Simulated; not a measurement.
**Si₃BCl₉: one molecule under many settings**

Aim: run Si₃BCl₉ under a spread of inputs, and see what each costs and gives.

Computed with an electronic-structure code, Gaussian basis. Level: the settings change from run to run.

## (1) The geometry

The structure was relaxed beforehand with PBE0-D4 in a triple-zeta def2 set.

SMILES `Cl[Si](Cl)(Cl)B([Si](Cl)(Cl)Cl)[Si](Cl)(Cl)Cl`, 13 atoms, charge 0, spin multiplicity 1.

Atoms are counted from 1 here; the program's logs count them from 0.

Bond lengths: Cl1–Si2 2.038 Å, Si2–Cl3 2.038 Å, Si2–Cl4 2.032 Å, Si2–B5 1.995 Å, B5–Si6 1.995 Å, B5–Si10 1.995 Å, Si6–Cl7 2.039 Å, Si6–Cl8 2.038 Å, Si6–Cl9 2.032 Å, Si10–Cl11 2.032 Å, Si10–Cl12 2.038 Å, Si10–Cl13 2.038 Å. Angles: Cl1–Si2–Cl3 111.1°, Cl1–Si2–Cl4 108.1°, Cl1–Si2–B5 106.4°, Cl3–Si2–Cl4 108.1°, Cl3–Si2–B5 106.8°, Cl4–Si2–B5 116.3°, Si2–B5–Si6 120.0°, Si2–B5–Si10 120.0°, Si6–B5–Si10 120.0°, B5–Si6–Cl7 106.3°, B5–Si6–Cl8 106.9°, B5–Si6–Cl9 116.3°, Cl7–Si6–Cl8 111.1°, Cl7–Si6–Cl9 108.1°, Cl8–Si6–Cl9 108.0°, B5–Si10–Cl11 116.4°, B5–Si10–Cl12 106.6°, B5–Si10–Cl13 106.6° and more.

## (2) RPBE/cc-pVDZ

Set apart from the defaults: coordinates scaled by 0.96, the search for lower states set to full.

Input file in.yaml:

```yaml
crystal:
  periodic: [false, false, false]
  atoms:
    - {symbol: Cl, position_ang: [-2.973464, -0.825203, 0.312619]}
    - {symbol: Si, position_ang: [-1.469376, -0.791433, -0.938794]}
    - {symbol: Cl, position_ang: [-0.920541, -2.604525, -1.427908]}
    - {symbol: Cl, position_ang: [-2.051004, 0.123587, -2.560920]}
    - {symbol: B, position_ang: [0.000077, -0.001537, 0.002338]}
    - {symbol: Si, position_ang: [0.663267, -0.818737, 1.602710]}
    - {symbol: Cl, position_ang: [2.538337, -1.260663, 1.258207]}
    - {symbol: Cl, position_ang: [0.504500, 0.510647, 3.029230]}
    - {symbol: Cl, position_ang: [-0.246023, -2.443316, 2.186432]}
    - {symbol: Si, position_ang: [0.809676, 1.603238, -0.659671]}
    - {symbol: Cl, position_ang: [2.297158, 2.316479, 0.382220]}
    - {symbol: Cl, position_ang: [1.466844, 1.198676, -2.457742]}
    - {symbol: Cl, position_ang: [-0.599769, 2.959378, -0.714321]}
basis:
  gaussian: {orbitals: cc-pVDZ}
hamiltonian: {xc: {name: RPBE}}
scf: {lower_state_search: full}
output: {forces: true}
```

Command:

```console
dft run in.yaml --threads 4 --pin off --events-out ev --progress --plain --max-ram 63488MiB --backend cpu
```

The log of the run, shortened:

```text
Functional definition: RPBE
  name "RPBE"
  cite "Hammer, Hansen & Nørskov, Phys. Rev. B 59, 7413 (1999) doi:10.1103/PhysRevB.59.7413"
  cite "Perdew, Burke & Ernzerhof, Phys. Rev. Lett. 77, 3865 (1996) doi:10.1103/PhysRevLett.77.3865"
[...]
3244 factors; their error is unknown
[...]
mean field -137009.54419013 eV, -5035.0078805827 hartree, gradient 7.0e-5 eV, S^2 0.000000; 0 other end points of the search recorded, 0 dependent functions left out
[...]
reference -137009.54423759 eV, -5035.0078823270 hartree; 100, 100 occupied and 130, 130 virtual orbitals, 3244 factors
Total energy: -137009.54423759 eV, -5035.0078823270 hartree
Atom 0 at    -2.973464    -0.825203     0.312619 Å, force    -2.732242    -0.045862     2.183204 eV/Å
Atom 1 at    -1.469376    -0.791433    -0.938794 Å, force     1.285947     0.865122     0.623143 eV/Å
Atom 2 at    -0.920541    -2.604525    -1.427908 Å, force     0.946513    -3.237486    -0.936420 eV/Å
Atom 3 at    -2.051004     0.123587    -2.560920 Å, force    -1.161744     1.570310    -2.979277 eV/Å
Atom 4 at     0.000077    -0.001537     0.002338 Å, force     0.000604     0.000207    -0.000163 eV/Å
Atom 5 at     0.663267    -0.818737     1.602710 Å, force    -0.765000     0.524061    -1.389122 eV/Å
Atom 6 at     2.538337    -1.260663     1.258207 Å, force     3.341514    -0.847855    -0.578309 eV/Å
Atom 7 at     0.504500     0.510647     3.029230 Å, force    -0.301211     2.326674     2.600411 eV/Å
Atom 8 at    -0.246023    -2.443316     2.186432 Å, force    -1.571101    -2.973407     1.176268 eV/Å
Atom 9 at     0.809676     1.603238    -0.659671 Å, force    -0.529233    -1.382401     0.773479 eV/Å
Atom 10 at     2.297158     2.316479     0.382220 Å, force     2.727486     1.407859     1.807508 eV/Å
Atom 11 at     1.466844     1.198676    -2.457742 Å, force     1.230973    -0.682309    -3.202932 eV/Å
Atom 12 at    -0.599769     2.959378    -0.714321 Å, force    -2.472506     2.475088    -0.077790 eV/Å
Dipole moment:    -0.000176     0.000145     0.000209 e Å
```

Run time: 6 s. Hardware: 4 threads of AMD EPYC 7R13, shared host; peak memory 0.77 GiB.

Largest force 3.563 eV/Å, dipole 0.00 D.

## (3) wB97X-V/aug-cc-pVDZ

Set apart from the defaults: atoms shaken by 0.15 Å, density fitting with cc-pVTZ-jkfit, high accuracy.

Input file in.yaml:

```yaml
crystal:
  periodic: [false, false, false]
  atoms:
    - {symbol: Cl, position_ang: [-3.000950, -0.839333, 0.266729]}
    - {symbol: Si, position_ang: [-1.228929, -0.982451, -0.849212]}
    - {symbol: Cl, position_ang: [-0.970658, -2.758707, -1.669357]}
    - {symbol: Cl, position_ang: [-2.035806, 0.560565, -2.771517]}
    - {symbol: B, position_ang: [0.107216, -0.089387, -0.034635]}
    - {symbol: Si, position_ang: [0.919555, -0.563633, 1.617142]}
    - {symbol: Cl, position_ang: [2.560591, -1.302049, 1.101692]}
    - {symbol: Cl, position_ang: [0.616108, 0.525833, 2.995282]}
    - {symbol: Cl, position_ang: [-0.127905, -2.591272, 2.439837]}
    - {symbol: Si, position_ang: [0.819847, 1.899519, -0.846191]}
    - {symbol: Cl, position_ang: [2.592032, 2.387797, 0.304118]}
    - {symbol: Cl, position_ang: [1.514688, 1.094655, -2.797449]}
    - {symbol: Cl, position_ang: [-0.498532, 2.903210, -0.785706]}
basis:
  gaussian: {orbitals: aug-cc-pVDZ, fitting: {mean_field: cc-pVTZ-jkfit}}
hamiltonian: {xc: {name: wB97X-V}}
accuracy: high
```

Command:

```console
dft run in.yaml --threads 4 --pin off --events-out ev --progress --plain --max-ram 63488MiB --backend cuda --devices 0, --max-vram 37GiB
```

The log of the run, shortened:

```text
Functional definition: wB97X-V
  name "wB97X-V"
  cite "Mardirossian & Head-Gordon, Phys. Chem. Chem. Phys. 16, 9904 (2014) doi:10.1039/C3CP54374A"
  cite "Becke, J. Chem. Phys. 107, 8554 (1997) doi:10.1063/1.475007"
  cite "Vydrov & Van Voorhis, J. Chem. Phys. 133, 244103 (2010) doi:10.1063/1.3521275"
[...]
      + integral(e_c_pw_opposite_spin*poly(b97_u_opposite, cos0, cos1)) + vv10(b, c)
1531 factors; integrals over basis functions are off by at most 2.4e-1 eV
1531 factors; integrals over basis functions are off by at most 1.1e-3 eV
[...]
mean field -136998.87418566 eV, -5034.6157651509 hartree, gradient 3.3e-8 eV, S^2 0.000000; 0 other end points of the search recorded, 0 dependent functions left out
reference -136998.87418521 eV, -5034.6157651343 hartree; 100, 100 occupied and 247, 247 virtual orbitals, 1531 factors
Total energy: -136998.87418521 eV, -5034.6157651343 hartree
```

Run time: 6 s. Hardware: 1 × H100 (card shared with other runs) with 4 threads of AMD EPYC 7R13, shared host; peak host memory 1.3 GiB.

## (4) wB97M-V/cc-pVTZ

Options: high accuracy.

Input file in.yaml:

```yaml
crystal:
  periodic: [false, false, false]
  atoms:
    - {symbol: Cl, position_ang: [-3.097358, -0.859587, 0.325644]}
    - {symbol: Si, position_ang: [-1.530600, -0.824409, -0.977910]}
    - {symbol: Cl, position_ang: [-0.958897, -2.713047, -1.487404]}
    - {symbol: Cl, position_ang: [-2.136463, 0.128737, -2.667625]}
    - {symbol: B, position_ang: [0.000080, -0.001601, 0.002435]}
    - {symbol: Si, position_ang: [0.690903, -0.852851, 1.669489]}
    - {symbol: Cl, position_ang: [2.644101, -1.313191, 1.310633]}
    - {symbol: Cl, position_ang: [0.525520, 0.531924, 3.155448]}
    - {symbol: Cl, position_ang: [-0.256274, -2.545121, 2.277533]}
    - {symbol: Si, position_ang: [0.843412, 1.670040, -0.687157]}
    - {symbol: Cl, position_ang: [2.392873, 2.412999, 0.398146]}
    - {symbol: Cl, position_ang: [1.527963, 1.248621, -2.560147]}
    - {symbol: Cl, position_ang: [-0.624760, 3.082685, -0.744084]}
basis:
  gaussian: {orbitals: cc-pVTZ}
hamiltonian: {xc: {name: wB97M-V}}
accuracy: high
output: {forces: true}
```

Launched as before.

The log of the run, shortened:

```text
Functional definition: wB97M-V
  name "wB97M-V"
  cite "Mardirossian & Head-Gordon, J. Chem. Phys. 144, 214110 (2016) doi:10.1063/1.4952647"
  cite "Becke, J. Chem. Phys. 107, 8554 (1997) doi:10.1063/1.475007"
  cite "Vydrov & Van Voorhis, J. Chem. Phys. 133, 244103 (2010) doi:10.1063/1.3521275"
  # Of w^i u^j: cxij and so on, Table III.
[...]
  gx(w, u) = 1 - cx + cx01*u + cx10*w
  gss(w, u) = css00 + css04*u^4 + css10*w + css20*w^2 + css43*w^4*u^3
  gos(w, u) = cos00 + cos10*w + (cos20 + cos21*u)*w^2 + (cos60 + cos61*u)*w^6
[...]
      + integral(e_c_pw_mod_opposite_spin*gos(b97_w_opposite, b97_u_opposite)) + vv10(b, c)
7348 factors; integrals over basis functions are off by at most 3.7e-9 eV
1023 factors; integrals over basis functions are off by at most 2.3e-9 eV
[...]
Atom 3 at    -2.136463     0.128737    -2.667625 Å, force    -0.057069     0.115096    -0.185979 eV/Å
Atom 4 at     0.000080    -0.001601     0.002435 Å, force     0.002695    -0.001212    -0.001868 eV/Å
Atom 5 at     0.690903    -0.852851     1.669489 Å, force    -0.080057     0.093059    -0.185411 eV/Å
Atom 6 at     2.644101    -1.313191     1.310633 Å, force     0.213041    -0.044372    -0.030669 eV/Å
Atom 7 at     0.525520     0.531924     3.155448 Å, force    -0.008338     0.149200     0.163484 eV/Å
Atom 8 at    -0.256274    -2.545121     2.277533 Å, force    -0.113513    -0.187530     0.056189 eV/Å
Atom 9 at     0.843412     1.670040    -0.687157 Å, force    -0.092995    -0.185709     0.079657 eV/Å
Atom 10 at     2.392873     2.412999     0.398146 Å, force     0.170948     0.071536     0.129219 eV/Å
Atom 11 at     1.527963     1.248621    -2.560147 Å, force     0.068500    -0.038387    -0.205890 eV/Å
Atom 12 at    -0.624760     3.082685    -0.744084 Å, force    -0.156932     0.155339    -0.015699 eV/Å
Dipole moment:    -0.000473     0.000369     0.000481 e Å
```

Wall time 24 s (1 × H100 (card shared with other runs) with 4 threads of AMD EPYC 7R13, shared host); peak host memory 2.8 GiB.

Largest force 0.226 eV/Å, dipole 0.00 D.

## (5) wPBEh/def2-SVPD

Options: atoms shaken by 0.08 Å, finite nuclei.

Input file in.yaml:

```yaml
crystal:
  periodic: [false, false, false]
  atoms:
    - {symbol: Cl, position_ang: [-3.080749, -0.764809, 0.275140]}
    - {symbol: Si, position_ang: [-1.512360, -0.761951, -1.025060]}
    - {symbol: Cl, position_ang: [-0.996366, -2.704721, -1.479814]}
    - {symbol: Cl, position_ang: [-2.089421, 0.148455, -2.741312]}
    - {symbol: B, position_ang: [0.032326, -0.044576, -0.007986]}
    - {symbol: Si, position_ang: [0.646469, -0.874204, 1.655786]}
    - {symbol: Cl, position_ang: [2.475715, -1.366459, 1.342119]}
    - {symbol: Cl, position_ang: [0.596811, 0.606908, 3.144923]}
    - {symbol: Cl, position_ang: [-0.196616, -2.630942, 2.242765]}
    - {symbol: Si, position_ang: [0.944258, 1.677166, -0.682718]}
    - {symbol: Cl, position_ang: [2.255345, 2.351249, 0.485824]}
    - {symbol: Cl, position_ang: [1.514496, 1.335477, -2.647687]}
    - {symbol: Cl, position_ang: [-0.617341, 3.073486, -0.692217]}
basis:
  gaussian: {orbitals: def2-SVPD, nuclear_model: gaussian}
hamiltonian: {xc: {name: wPBEh}}
output: {forces: true}
```

Launched as before.

The log of the run, shortened:

```text
Functional definition: wPBEh
  name "wPBEh"
  cite "Heyd, Scuseria & Ernzerhof, J. Chem. Phys. 118, 8207 (2003) doi:10.1063/1.1564060"
  cite "Krukau, Vydrov, Izmaylov & Scuseria, J. Chem. Phys. 125, 224106 (2006) doi:10.1063/1.2404663"
  cite "Heyd & Scuseria, J. Chem. Phys. 120, 7274 (2004) doi:10.1063/1.1668634"
  cite "Ernzerhof & Perdew, J. Chem. Phys. 109, 3313 (1998) doi:10.1063/1.476928"
  cite "Perdew, Burke & Ernzerhof, Phys. Rev. Lett. 77, 3865 (1996) doi:10.1103/PhysRevLett.77.3865"
  parent pbe
[...]
3094 factors; integrals over basis functions are off by at most 5.5e-4 eV
239 factors; integrals over basis functions are off by at most 1.0e-6 eV
[...]
mean field -136941.06888383 eV, -5032.4914594905 hartree, gradient 2.8e-5 eV, S^2 0.000000; 0 other end points of the search recorded, 0 dependent functions left out
[...]
Atom 3 at    -2.089421     0.148455    -2.741312 Å, force    -0.152255     0.243965    -0.424731 eV/Å
Atom 4 at     0.032326    -0.044576    -0.007986 Å, force    -0.049985     1.074088    -0.763001 eV/Å
Atom 5 at     0.646469    -0.874204     1.655786 Å, force    -2.536908     1.134781     1.116420 eV/Å
Atom 6 at     2.475715    -1.366459     1.342119 Å, force     3.776322    -0.787834    -0.691433 eV/Å
Atom 7 at     0.596811     0.606908     3.144923 Å, force    -0.238036    -0.498889    -0.238377 eV/Å
Atom 8 at    -0.196616    -2.630942     2.242765 Å, force    -0.613923    -0.221300     0.376324 eV/Å
Atom 9 at     0.944258     1.677166    -0.682718 Å, force    -4.063357    -2.113908    -2.420843 eV/Å
Atom 10 at     2.255345     2.351249     0.485824 Å, force     3.593532     1.737575     2.506902 eV/Å
Atom 11 at     1.514496     1.335477    -2.647687 Å, force     0.207006     0.145137     0.289982 eV/Å
Atom 12 at    -0.617341     3.073486    -0.692217 Å, force     0.166296    -0.199353    -0.078809 eV/Å
Dipole moment:     0.266354     0.048620     0.023416 e Å
```

It took 4.6 s on 1 × H100 (card shared with other runs) with 4 threads of AMD EPYC 7R13, shared host; peak host memory 1.2 GiB.

Largest force 5.181 eV/Å, dipole 1.31 D.

(Part 1 of 2 ends here.)
